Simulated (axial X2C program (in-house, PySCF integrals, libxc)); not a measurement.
# All-electron X2C curves of RbH

Aim: find the lowest determinant of RbH, scan the bond at several levels and fit the constants, once spin-free and once with spin–orbit coupling.

Program: an in-house X2C program for linear molecules on PySCF integrals. Level of theory: all-electron X2C, Rb dyall-cv4z, H dyall-v4z. These are calculated values, not measurements.

**What was measured.**

From Huber and Herzberg, Constants of Diatomic Molecules, 1979, for the gas: bond length Re 2.367 Å; harmonic wavenumber ωe 936.94 cm⁻¹.

The results are compared with them further down.

## 1. The job

Contents of task.json:

```json
{"zs": [37, 1], "q": 0, "bas": ["dyall-cv4z", "dyall-v4z"], "levels": ["PBE0", "HF", "B97-3", "r2SCAN", "BP86"], "cc": true, "r0": 2.42, "thr": -2.0, "nmax": 180}
```

Keys: zs atomic numbers; q charge; bas basis sets; levels methods (HF also brings MP2); cc coupled cluster on or off; r0 starting distance in Å; thr threshold in hartree for freezing inner shells (an s shell follows its p shell); nmax most natural virtual spinors.

Run with:

```bash
$ python so2c.py task.json out
```

Spin-free means the one-electron spin-free X2C Hamiltonian; two-component (2c) means X2C with spin–orbit coupling and atomic mean-field two-electron Coulomb and Gaunt terms. Basis: Rb dyall-cv4z contracted to [14s14p9d7f4g], H dyall-v4z contracted to [7s3p2d1f]; Gaussian nuclei, density fitting. Masses: Rb 84.912 u, H 1.008 u.

Notation: σ, π±, δ± give the projection m of an orbital's angular momentum (0, ±1, ±2), α and β its spin, Λ and M_S the sums; ω is the projection of a spinor's total angular momentum and Ω the sum. Logs are in hartree.

The results follow Hamiltonian by Hamiltonian and level by level.

## 2. Search for the lowest determinant

PBE0 moves the distance from 2.420 Å to 2.357 Å and compares determinants there.

Spin-free determinants:

| ΔE (eV) | state | open shells |
| --- | --- | --- |
| 0.00 | M_S = 0, Λ = 0 | closed shell |
| 2.13 | M_S = 1, Λ = 0 | beyond closed shells: 2 × σα |
| 3.25 | M_S = 1, Λ = 1 | beyond closed shells: σα, π+α |
| 3.30 | M_S = 0, Λ = 1 | beyond closed shells: σα, π+β |
| 4.13 | M_S = 1, Λ = 2 | beyond closed shells: σα, δ+α |
| 4.13 | M_S = 0, Λ = 2 | beyond closed shells: σα, δ+β |

Two-component determinants:

```
ΔE (eV)  state                              open shells
   0.00  Ω = 0                             closed shell
   2.13  Ω = 1        excess of +ω over −ω: 2 × ω = 1/2
   3.26  Ω = 2   excess of +ω over −ω: ω = 1/2, ω = 3/2
   3.31  Ω = 1  excess of +ω over −ω: ω = -1/2, ω = 3/2
   4.13  Ω = 3   excess of +ω over −ω: ω = 1/2, ω = 5/2
   4.13  Ω = 2  excess of +ω over −ω: ω = -1/2, ω = 5/2
```

## 3. PBE0, spin-free

State followed: M_S = 0, Λ = 0 (closed shell). The scan is laid around 2.357 Å, a first estimate of the minimum, and this SCF restarts from the orbitals of the search.

The SCF at the reference distance of 2.357 Å:

```text
spin-free X2C-1e  PBE0
basis functions 219  fitting functions 921  grid points 5062
iter        total energy     max residual
   1      -2981.288686307     1.47e-06
   2      -2981.288686308     8.73e-07
converged
one-electron -4150.13216957  Coulomb 1262.22011046  exact exchange -25.01557710  xc functional -76.66803219  nuclear repulsion 8.30698210
```

Along the bond, energies from the lowest point:

```
R (Å)  E (eV)   μ (D)  HOMO (eV)  LUMO (eV)  iterations
2.051  0.2024   -6.64      -4.25      -0.90           9
2.145  0.0884   -7.03      -4.23      -0.96           9
2.216  0.0367   -7.31      -4.21      -1.00           9
2.286  0.0086   -7.58      -4.19      -1.04           8
2.357  0.0000   -7.84      -4.16      -1.08           2
2.439  0.0102   -8.14      -4.12      -1.13           8
2.522  0.0377   -8.44      -4.08      -1.18           8
2.628  0.0927   -8.80      -4.03      -1.25           8
2.758  0.1813   -9.24      -3.97      -1.32           9
2.946  0.3362   -9.86      -3.88      -1.43           9
3.205  0.5709  -10.65      -3.76      -1.58           9
3.535  0.8702  -11.57      -3.63      -1.75           9
```

Dipoles are positive if H is the positive end.

Outer orbitals at the reference distance:

```
symmetry  occupied  ε (eV)              atomic character
      σα       yes  -34.36                      99% Rb s
     π-α       yes  -17.35                     100% Rb p
     π+α       yes  -17.35                     100% Rb p
      σα       yes  -17.15                      97% Rb p
      σα       yes   -4.16    63% H s, 20% Rb s, 8% Rb d
      σα        no   -1.08    61% Rb s, 33% Rb p, 4% H s
     π+α        no   -0.09             93% Rb p, 7% Rb d
     π-α        no   -0.09             93% Rb p, 7% Rb d
      σα        no    0.17  61% Rb p, 27% Rb d, 10% Rb s
```

PBE0 fields in the half plane through the axis: z from -2.4 to 4.5 Å across, distance from the axis 0.15 to 2.25 Å upwards; Rb lies at z = 0 and H at z = 2.357 Å; the ELF is damped to zero where the density is low.

log10 density (e/bohr³). Ten even steps from '0' (-4.44 ) to '9' (1.50 ):
```
000011111111111211111000
001111222222222222211100
011122333332223332222110
112233444443333333322211
112334555544334444332211
122345566655444444433221
123345677765445555443221
123456689865545565443221
```

ELF. Ten even steps from ' ' (0.00 ) to '@' (1.00 ):
```
                          ..--====--::          
                          ::**%%@@%%##==..      
            ..::::..      ::##@@@@@@@@%%++..    
        ..::==++++++::    ::%%@@@@@@@@@@@@++..  
      ..--++####%%##**::  ::@@@@@@@@@@@@@@%%--  
    ..::++##%%%%##%%%%==..--@@@@@@@@@@@@@@@@**..
    ..==**%%##::::::##**..--@@@@@@@@@@@@@@@@##::
    ::++##%%==**--**==##::--@@@@@@@@@@@@@@@@%%::
```

Re = 2.357 Å, ωe = 937 cm⁻¹, ωexe = 13.5 cm⁻¹, Be = 3.047 cm⁻¹, De = 1.68 eV, μ = -7.84 D.

## 4. HF, spin-free

The SCF at the reference distance of 2.357 Å:

```text
spin-free X2C-1e  HF
basis functions 219  fitting functions 921  grid points 5062
iter        total energy     max residual
   1      -2979.667385420     4.49e-01
   2      -2979.682290854     4.07e-03
   3      -2979.682719035     9.55e-04
   4      -2979.682780811     4.15e-04
   5      -2979.682797553     1.88e-04
   6      -2979.682802453     3.73e-05
   7      -2979.682802611     1.27e-05
   8      -2979.682802626     3.51e-06
   9      -2979.682802628     5.46e-07
converged
one-electron -4149.92171073  Coulomb 1262.06221758  exact exchange -100.13029157  xc functional 0.00000000  nuclear repulsion 8.30698210
```

Re = 2.443 Å, ωe = 911 cm⁻¹, ωexe = 12 cm⁻¹, Be = 2.835 cm⁻¹, De = 0.837 eV, μ = -9.32 D.

## 5. B97-3, spin-free

Output at 2.357 Å:

```text
spin-free X2C-1e  B97-3
basis functions 219  fitting functions 921  grid points 5062
iter        total energy     max residual
   1      -2981.349449027     2.89e-02
   2      -2981.350011742     1.82e-03
   3      -2981.350045826     1.34e-03
   4      -2981.350070413     2.01e-04
   5      -2981.350070917     8.75e-05
   6      -2981.350071002     7.32e-06
   7      -2981.350071012     3.06e-06
   8      -2981.350071013     1.54e-06
converged
one-electron -4150.22398577  Coulomb 1262.32429267  exact exchange -26.94927872  xc functional -74.80808129  nuclear repulsion 8.30698210
```

Re = 2.374 Å, ωe = 922 cm⁻¹, ωexe = 11.5 cm⁻¹, Be = 3.003 cm⁻¹, De = 1.82 eV, μ = -8.20 D.

## 6. r2SCAN, spin-free

The SCF at the reference distance of 2.357 Å:

```text
spin-free X2C-1e  r2SCAN
basis functions 219  fitting functions 921  grid points 5062
iter        total energy     max residual
   1      -2981.577855474     5.43e-02
   2      -2981.579115946     2.05e-03
   3      -2981.579060111     2.55e-03
   4      -2981.579205549     4.04e-04
   5      -2981.579209739     1.17e-04
   6      -2981.579209861     7.77e-06
   7      -2981.579209863     3.09e-06
   8      -2981.579209863     1.95e-06
converged
one-electron -4150.05439920  Coulomb 1262.15066946  exact exchange 0.00000000  xc functional -101.98246223  nuclear repulsion 8.30698210
```

Re = 2.374 Å, ωe = 919 cm⁻¹, ωexe = 13.3 cm⁻¹, Be = 3.003 cm⁻¹, De = 1.78 eV, μ = -8.09 D.

## 7. BP86, spin-free

The SCF at the reference distance of 2.357 Å:

```text
spin-free X2C-1e  BP86
basis functions 219  fitting functions 921  grid points 5062
iter        total energy     max residual
   1      -2981.967561596     1.78e-01
   2      -2981.969931106     3.45e-03
   3      -2981.969226980     6.52e-03
   4      -2981.970241215     9.03e-04
   5      -2981.970261277     2.12e-04
   6      -2981.970262507     3.05e-05
   7      -2981.970262528     3.72e-06
   8      -2981.970262355     3.04e-06
   9      -2981.970262356     1.96e-07
converged
one-electron -4150.04699120  Coulomb 1262.11926555  exact exchange 0.00000000  xc functional -102.34951881  nuclear repulsion 8.30698210
```

Re = 2.357 Å, ωe = 916 cm⁻¹, ωexe = 14.2 cm⁻¹, Be = 3.047 cm⁻¹, De = 1.90 eV, μ = -7.32 D.

## 8. Correlated methods, spin-free

Correlated methods: 10 electrons correlated (frozen shells, counted by type: Rb 3 s, 2 p, 1 d; H none), 320 virtual spinors in MP2, 124 natural virtuals in coupled cluster.

Output of the correlated part at 2.357 Å:

```text
correlated 10  virtual 320  natural virtual 124  E(MP2) -0.241256198  MP2 remainder -0.004669596
iter   CCSD correlation   residual
   1     -0.254680995   9.03e-02
   2     -0.260840376   3.42e-02
   3     -0.261152101   1.21e-02
   4     -0.261078525   6.52e-03
   5     -0.261114775   1.99e-03
   6     -0.261121680   4.32e-04
   7     -0.261124493   9.58e-05
   8     -0.261124802   2.85e-05
   9     -0.261124506   8.87e-06
  10     -0.261124488   2.95e-06
(T) -0.007535018  T1 0.0175  D1 0.0389  max T2 0.081
```

T1 in the output is the amplitude norm over the root of the electron number; divide by √2 for the Lee–Taylor value.

MP2: Re = 2.351 Å, ωe = 966 cm⁻¹, Be = 3.063 cm⁻¹, De = 1.55 eV.

CCSD: Re = 2.378 Å, ωe = 934 cm⁻¹, ωexe = 13.6 cm⁻¹, Be = 2.994 cm⁻¹, De = 1.77 eV. T1 at Re = 0.012 (Lee–Taylor, the printed value over √2).

CCSD(T): Re = 2.370 Å, ωe = 938 cm⁻¹, ωexe = 13.7 cm⁻¹, Be = 3.012 cm⁻¹, De = 1.77 eV. T1 at Re = 0.012 (Lee–Taylor, the printed value over √2).

## 9. A higher determinant, spin-free

State: M_S = 1, Λ = 0 (beyond closed shells: 2 × σα).

Output at the reference distance:

```text
spin-free X2C-1e  PBE0
basis functions 219  fitting functions 921  grid points 5062
iter        total energy     max residual
   1      -2981.210311487     1.67e-06
   2      -2981.210311487     1.10e-06
converged
one-electron -4149.13169030  Coulomb 1261.23904506  exact exchange -25.00820015  xc functional -76.61644819  nuclear repulsion 8.30698210
```

```
R (Å)  E above the lowest PBE0 point (eV)
2.051                               2.515
2.145                               2.365
2.216                               2.274
2.286                               2.197
2.357                               2.133
2.439                               2.070
2.522                               2.018
2.628                               1.964
2.758                               1.913
```

No constants are quoted: the lowest point is the long end of the scan.

## 10. The spin-free curves together

Energy (eV) of the followed determinant, spin-free, from each level's lowest point:

```
R (Å)   PBE0     HF    MP2   CCSD  CCSD(T)  B97-3  r2SCAN   BP86
2.051  0.202  0.338  0.204    n/a      n/a  0.221   0.220  0.195
2.145  0.088  0.178  0.088  0.107    0.101  0.101   0.100  0.085
2.216  0.037  0.097  0.035  0.048    0.044  0.045   0.044  0.035
2.286  0.009  0.043  0.007  0.014    0.012  0.012   0.012  0.008
2.357  0.000  0.012  0.000  0.000    0.000  0.000   0.000  0.000
2.439  0.010  0.000  0.012  0.005    0.007  0.006   0.006  0.010
2.522  0.038  0.009  0.043  0.028    0.032  0.030   0.029  0.036
2.628  0.093  0.044  0.103  0.079    0.084  0.080   0.079  0.088
2.758  0.181  0.115  0.199    n/a      n/a  0.165   0.162  0.172
2.946  0.336  0.254  0.366    n/a      n/a  0.315   0.310  0.317
3.205  0.571  0.480  0.621    n/a      n/a  0.548   0.535  0.535
3.535  0.870  0.786  0.948    n/a      n/a  0.848   0.824  0.808
```

(Part 1 of 2 ends here.)

Time and hardware: 17 timed runs behind this (inputs of 2 atoms) took 1.2 to 57 s of wall time each (median 3.8 s), on 2 threads of Intel Xeon 6975P-C (Granite Rapids). The hosts were shared with other jobs, which can slow a run.
